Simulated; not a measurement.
# The cluster Li9Si−: single points with varied inputs

Aim: run the cluster Li9Si− under a spread of inputs, and see what each costs and gives.

The runs use an electronic-structure code, Gaussian basis; the settings change from run to run.

## (1) The molecule

The structure was relaxed beforehand with r2SCAN-D4/def2-SVPD.

10 atoms, charge -1, spin multiplicity 1.

Atoms are counted from 1 here; the program's logs count them from 0.

Bond lengths: Li1–Si10 2.630 Å, Li2–Si10 2.603 Å, Li3–Si10 2.470 Å, Li4–Si10 2.484 Å, Li6–Si10 2.573 Å, Li7–Si10 2.627 Å, Li8–Si10 2.474 Å. Angles: Li1–Si10–Li2 68.7°, Li1–Si10–Li3 96.0°, Li1–Si10–Li4 134.5°, Li1–Si10–Li6 69.2°, Li1–Si10–Li7 63.7°, Li1–Si10–Li8 146.3°, Li2–Si10–Li3 78.2°, Li2–Si10–Li4 147.9°, Li2–Si10–Li6 130.4°, Li2–Si10–Li7 69.0°, Li2–Si10–Li8 77.6°, Li3–Si10–Li4 77.4°, Li3–Si10–Li6 131.3°, Li3–Si10–Li7 145.9°, Li3–Si10–Li8 77.8°, Li4–Si10–Li6 81.7°, Li4–Si10–Li7 136.5°, Li4–Si10–Li8 77.1° and more.

Coordinates:

```xyz
10
charge -1, multiplicity 1
Li   -0.8626   -2.2320    1.5709
Li   -2.8700   -3.5127   -0.1756
Li   -0.3541   -3.0438   -2.0970
Li   -0.4693    0.0193   -2.5548
Li   -3.3254   -3.3086    3.1615
Li   -0.7433    0.5862    0.6919
Li   -3.2653   -0.9022    1.1706
Li   -3.0551   -1.6595   -2.7564
Li   -1.7155   -0.2120    3.7675
Si   -1.5801   -1.3392   -0.7963
```

## (2) B3LYP5/STO-3G

Options: charge 0, multiplicity 2, a grid of angular degree 11.

in.yaml

```yaml
crystal:
  periodic: [false, false, false]
  atoms:
    - {symbol: Li, position_ang: [-0.862638, -2.231989, 1.570944]}
    - {symbol: Li, position_ang: [-2.870008, -3.512688, -0.175576]}
    - {symbol: Li, position_ang: [-0.354068, -3.043813, -2.096966]}
    - {symbol: Li, position_ang: [-0.469308, 0.019263, -2.554823]}
    - {symbol: Li, position_ang: [-3.325401, -3.308556, 3.161455]}
    - {symbol: Li, position_ang: [-0.743271, 0.586161, 0.691892]}
    - {symbol: Li, position_ang: [-3.265348, -0.902217, 1.170599]}
    - {symbol: Li, position_ang: [-3.055126, -1.659518, -2.756399]}
    - {symbol: Li, position_ang: [-1.715480, -0.211979, 3.767539]}
    - {symbol: Si, position_ang: [-1.580051, -1.339164, -0.796263]}
basis:
  gaussian: {orbitals: STO-3G, final_grid: {core_spheres: 5, valence_spheres: 4, degree: 11}}
magnetization: {spin_polarized: true, initial_magnetization: 1}
hamiltonian: {xc: {name: B3LYP5}}
scf: {omitted_lower_state_checks: [starts]}
output: {forces: true}
```

Command:

```
> dft run in.yaml --threads 4 --pin off --events-out ev --progress --plain --max-ram 3916MiB
```

Standard output, cut to the lines that bear on the results:

```text
Functional definition: B3LYP5
  name "B3LYP5"
  cite "Stephens, Devlin, Chabalowski & Frisch, J. Phys. Chem. 98, 11623 (1994) doi:10.1021/j100096a001"
  cite "Becke, Phys. Rev. A 38, 3098 (1988) doi:10.1103/PhysRevA.38.3098"
  cite "Lee, Yang & Parr, Phys. Rev. B 37, 785 (1988) doi:10.1103/PhysRevB.37.785"
  cite "Vosko, Wilk & Nusair, Can. J. Phys. 58, 1200 (1980) doi:10.1139/p80-159"
[...]
641 factors; integrals over basis functions are off by at most 3.8e-4 eV
[...]
mean field -9600.47410577 eV, -352.8109159520 hartree, gradient 9.6e-6 eV, S^2 0.771558; 0 other end points of the search recorded, 0 dependent functions left out
[...]
reference -9600.47433451 eV, -352.8109243580 hartree; 21, 20 occupied and 33, 34 virtual orbitals, 641 factors
Total energy: -9600.47433451 eV, -352.8109243580 hartree
Atom 0 at    -0.862638    -2.231989     1.570944 Å, force    -0.360732     0.205061    -0.147288 eV/Å
Atom 1 at    -2.870008    -3.512688    -0.175576 Å, force     0.178504     0.350491     0.145245 eV/Å
Atom 2 at    -0.354068    -3.043813    -2.096966 Å, force    -0.292628     0.340690     0.220684 eV/Å
Atom 3 at    -0.469308     0.019263    -2.554823 Å, force    -0.223347    -0.284583     0.329657 eV/Å
Atom 4 at    -3.325401    -3.308556     3.161455 Å, force     0.096653     0.095767    -0.271321 eV/Å
Atom 5 at    -0.743271     0.586161     0.691892 Å, force    -0.214803    -0.372947    -0.038616 eV/Å
Atom 6 at    -3.265348    -0.902217     1.170599 Å, force     0.387778    -0.206565    -0.044882 eV/Å
Atom 7 at    -3.055126    -1.659518    -2.756399 Å, force     0.316739     0.039324     0.394141 eV/Å
Atom 8 at    -1.715480    -0.211979     3.767539 Å, force     0.018937    -0.054948    -0.311734 eV/Å
Atom 9 at    -1.580051    -1.339164    -0.796263 Å, force     0.092901    -0.112291    -0.275887 eV/Å
Dipole moment:     0.070617     0.045566    -0.154202 e Å
Checks for a lower state left out: starts
```

Run time: 2.2 s. Hardware: 4 threads of Arm Neoverse V1, shared host.

Largest force 0.507 eV/Å, dipole 0.84 D, ⟨S²⟩ 0.772.

## (3) B3LYP/def2-TZVPD

This run has charge -2, multiplicity 2, restricted open-shell orbitals, relativity set to none.

Edit in.yaml of step 2 so:

```diff
@@ -14,5 +14,6 @@
 basis:
-  gaussian: {orbitals: STO-3G, final_grid: {core_spheres: 5, valence_spheres: 4, degree: 11}}
-magnetization: {spin_polarized: true, initial_magnetization: 1}
-hamiltonian: {xc: {name: B3LYP5}}
+  gaussian: {orbitals: def2-TZVPD}
+total_charge: -2
+magnetization: {spin_polarized: false, initial_magnetization: 1}
+hamiltonian: {xc: {name: B3LYP}, pseudopotentials: {relativity: none}}
 scf: {omitted_lower_state_checks: [starts]}
```

The command is unchanged.

Standard output, cut to the lines that bear on the results:

```text
Functional definition: B3LYP
  name "B3LYP"
  cite "Stephens, Devlin, Chabalowski & Frisch, J. Phys. Chem. 98, 11623 (1994) doi:10.1021/j100096a001"
  cite "Becke, Phys. Rev. A 38, 3098 (1988) doi:10.1103/PhysRevA.38.3098"
  cite "Lee, Yang & Parr, Phys. Rev. B 37, 785 (1988) doi:10.1103/PhysRevB.37.785"
  cite "Vosko, Wilk & Nusair, Can. J. Phys. 58, 1200 (1980) doi:10.1139/p80-159"
[...]
1957 factors; integrals over basis functions are off by at most 7.4e-4 eV
[...]
mean field -9721.27035705 eV, -357.2500963080 hartree, gradient 1.7e-7 eV, S^2 0.750000; 0 other end points of the search recorded, 0 dependent functions left out
[...]
reference -9721.27055879 eV, -357.2501037217 hartree; 22, 21 occupied and 174, 175 virtual orbitals, 1957 factors
Total energy: -9721.27055879 eV, -357.2501037217 hartree
Atom 0 at    -0.862638    -2.231989     1.570944 Å, force    -0.132923     0.074038    -0.098506 eV/Å
Atom 1 at    -2.870008    -3.512688    -0.175576 Å, force     0.057510     0.083867     0.016177 eV/Å
Atom 2 at    -0.354068    -3.043813    -2.096966 Å, force    -0.095093     0.105813     0.016970 eV/Å
Atom 3 at    -0.469308     0.019263    -2.554823 Å, force    -0.054859    -0.106869    -0.010292 eV/Å
Atom 4 at    -3.325401    -3.308556     3.161455 Å, force     0.008992     0.002545    -0.067578 eV/Å
Atom 5 at    -0.743271     0.586161     0.691892 Å, force    -0.057018    -0.092494     0.037549 eV/Å
Atom 6 at    -3.265348    -0.902217     1.170599 Å, force     0.160470    -0.079423    -0.038799 eV/Å
Atom 7 at    -3.055126    -1.659518    -2.756399 Å, force     0.125099    -0.001722     0.057034 eV/Å
Atom 8 at    -1.715480    -0.211979     3.767539 Å, force     0.021110     0.021412    -0.075505 eV/Å
Atom 9 at    -1.580051    -1.339164    -0.796263 Å, force    -0.033287    -0.007167     0.162951 eV/Å
Dipole moment:     0.043217     0.297604     0.032519 e Å
Checks for a lower state left out: starts
```

Wall time 29 s (4 threads of Arm Neoverse V1, shared host); peak memory 0.75 GiB.

Largest force 0.183 eV/Å.

## (4) RPBE/pcseg-2

Options: atoms shaken by 0.03 Å.

in.yaml

```yaml
crystal:
  periodic: [false, false, false]
  atoms:
    - {symbol: Li, position_ang: [-0.845511, -2.232005, 1.562927]}
    - {symbol: Li, position_ang: [-2.887919, -3.504893, -0.183827]}
    - {symbol: Li, position_ang: [-0.383992, -3.009723, -2.081189]}
    - {symbol: Li, position_ang: [-0.453793, 0.021755, -2.563134]}
    - {symbol: Li, position_ang: [-3.351411, -3.264934, 3.206629]}
    - {symbol: Li, position_ang: [-0.753557, 0.551402, 0.718594]}
    - {symbol: Li, position_ang: [-3.231157, -0.978802, 1.167805]}
    - {symbol: Li, position_ang: [-3.033955, -1.664125, -2.769478]}
    - {symbol: Li, position_ang: [-1.705820, -0.239660, 3.782541]}
    - {symbol: Si, position_ang: [-1.580083, -1.331678, -0.802795]}
basis:
  gaussian: {orbitals: pcseg-2}
total_charge: -1
hamiltonian: {xc: {name: RPBE}}
scf: {omitted_lower_state_checks: [starts]}
```

Launched as before.

Standard output:

```text
Functional definition: RPBE
  name "RPBE"
  cite "Hammer, Hansen & Nørskov, Phys. Rev. B 59, 7413 (1999) doi:10.1103/PhysRevB.59.7413"
  cite "Perdew, Burke & Ernzerhof, Phys. Rev. Lett. 77, 3865 (1996) doi:10.1103/PhysRevLett.77.3865"
  parameter kappa = 0.804
  parameter beta = 0.06672455060314922
  exchange = rpbe_x(kappa = kappa, mu = beta*pi^2/3)
  correlation = pbe_c(beta = beta)
these checks for a lower state are left out or cut short: starts
1482 factors; their error is unknown
mean field evaluation 1: about -9712.3705 eV, gradient 4.0e1 eV
mean field evaluation 2: about -9571.7562 eV, gradient 9.7e1 eV
mean field evaluation 4: about -9698.5825 eV, gradient 5.1e1 eV
mean field evaluation 8: about -9722.7483 eV, gradient 2.0e0 eV
mean field evaluation 16: about -9722.4834 eV, gradient 2.0e-1 eV
mean field -9722.48365878 eV, -357.2946843242 hartree, gradient 1.4e-5 eV, S^2 0.000000; 0 other end points of the search recorded, 0 dependent functions left out
reference -9722.48370195 eV, -357.2946859106 hartree; 21, 21 occupied and 148, 148 virtual orbitals, 1482 factors
Total energy: -9722.48370195 eV, -357.2946859106 hartree
Checks for a lower state left out: starts
```

Wall time 3.3 s (4 threads of Arm Neoverse V1, shared host).

## (5) B97M-V/6-31++G**

Set apart from the defaults: coordinates scaled by 0.96.

in.yaml

```yaml
crystal:
  periodic: [false, false, false]
  atoms:
    - {symbol: Li, position_ang: [-0.828133, -2.142710, 1.508106]}
    - {symbol: Li, position_ang: [-2.755207, -3.372181, -0.168553]}
    - {symbol: Li, position_ang: [-0.339905, -2.922060, -2.013088]}
    - {symbol: Li, position_ang: [-0.450536, 0.018492, -2.452631]}
    - {symbol: Li, position_ang: [-3.192385, -3.176213, 3.034996]}
    - {symbol: Li, position_ang: [-0.713540, 0.562715, 0.664217]}
    - {symbol: Li, position_ang: [-3.134734, -0.866128, 1.123775]}
    - {symbol: Li, position_ang: [-2.932921, -1.593137, -2.646143]}
    - {symbol: Li, position_ang: [-1.646861, -0.203500, 3.616837]}
    - {symbol: Si, position_ang: [-1.516849, -1.285598, -0.764413]}
basis:
  gaussian: {orbitals: "6-31++G**"}
total_charge: -1
hamiltonian: {xc: {name: B97M-V}}
scf: {omitted_lower_state_checks: [starts]}
output: {forces: true}
```

Launched as before.

Standard output, cut to the lines that bear on the results:

```text
Functional definition: B97M-V
  name "B97M-V"
  cite "Mardirossian & Head-Gordon, J. Chem. Phys. 142, 074111 (2015) doi:10.1063/1.4907719"
  cite "Becke, J. Chem. Phys. 107, 8554 (1997) doi:10.1063/1.475007"
  cite "Vydrov & Van Voorhis, J. Chem. Phys. 133, 244103 (2010) doi:10.1063/1.3521275"
  # Of w^i u^j: cxij and so on, Table III.
[...]
  gx(w, u) = cx00 + cx01*u + cx02*u^2 + (cx10 + cx11*u)*w
  gss(w, u) = css00 + css02*u^2 + css10*w + (css32*w^3 + css42*w^4)*u^2
  gos(w, u) = cos00 + cos01*u + cos03*u^3 + cos10*w + cos32*w^3*u^2
[...]
      + integral(e_c_pw_mod_opposite_spin*gos(b97_w_opposite, b97_u_opposite)) + vv10(b, c)
[...]
1476 factors; their error is unknown
[...]
mean field -9724.50126063 eV, -357.3688298244 hartree, gradient 3.5e-5 eV, S^2 0.000000; 0 other end points of the search recorded, 0 dependent functions left out
[...]
Atom 1 at    -2.755207    -3.372181    -0.168553 Å, force    -0.072333    -0.123659     0.050590 eV/Å
Atom 2 at    -0.339905    -2.922060    -2.013088 Å, force     0.100419    -0.191229    -0.129376 eV/Å
Atom 3 at    -0.450536     0.018492    -2.452631 Å, force     0.131764     0.182110    -0.186111 eV/Å
Atom 4 at    -3.192385    -3.176213     3.034996 Å, force    -0.029131    -0.043107     0.023122 eV/Å
Atom 5 at    -0.713540     0.562715     0.664217 Å, force     0.069846     0.164382     0.118432 eV/Å
Atom 6 at    -3.134734    -0.866128     1.123775 Å, force    -0.147428     0.043020     0.101437 eV/Å
Atom 7 at    -2.932921    -1.593137    -2.646143 Å, force    -0.163783    -0.055161    -0.199909 eV/Å
Atom 8 at    -1.646861    -0.203500     3.616837 Å, force     0.010002     0.034935     0.053979 eV/Å
Atom 9 at    -1.516849    -1.285598    -0.764413 Å, force     0.021730     0.070291     0.028220 eV/Å
Dipole moment:     0.004985     0.151765     0.316882 e Å
Checks for a lower state left out: starts
```

Run time: 31 s. Hardware: 4 threads of Arm Neoverse V1, shared host.

Largest force 0.292 eV/Å.

## (6) All runs side by side

```tsv
level	charge	multiplicity	geometry	functions	energy (eV)	time
B3LYP5/STO-3G	0	2	relaxed	54	-9600.474	2.2 s
B3LYP/def2-TZVPD	-2	2	relaxed	196	-9721.271	29 s
RPBE/pcseg-2	-1	1	shaken	169	-9722.484	3.3 s
B97M-V/6-31++G**	-1	1	scaled	194	-9724.501	31 s
```

## (7) Results

```
quantity                   value
    runs                       4
quickest    B3LYP5/STO-3G, 2.2 s
 slowest  B97M-V/6-31++G**, 31 s
```

What this shows: The runs differ in state or geometry as well as level, so their energies can't be set against each other. B97M-V/6-31++G** took 14 times as long as B3LYP5/STO-3G. The jobs differ in tasks and options as well as level.

A small anion of this charge may not be bound in the gas phase; the finite basis can hold electrons that would leave.
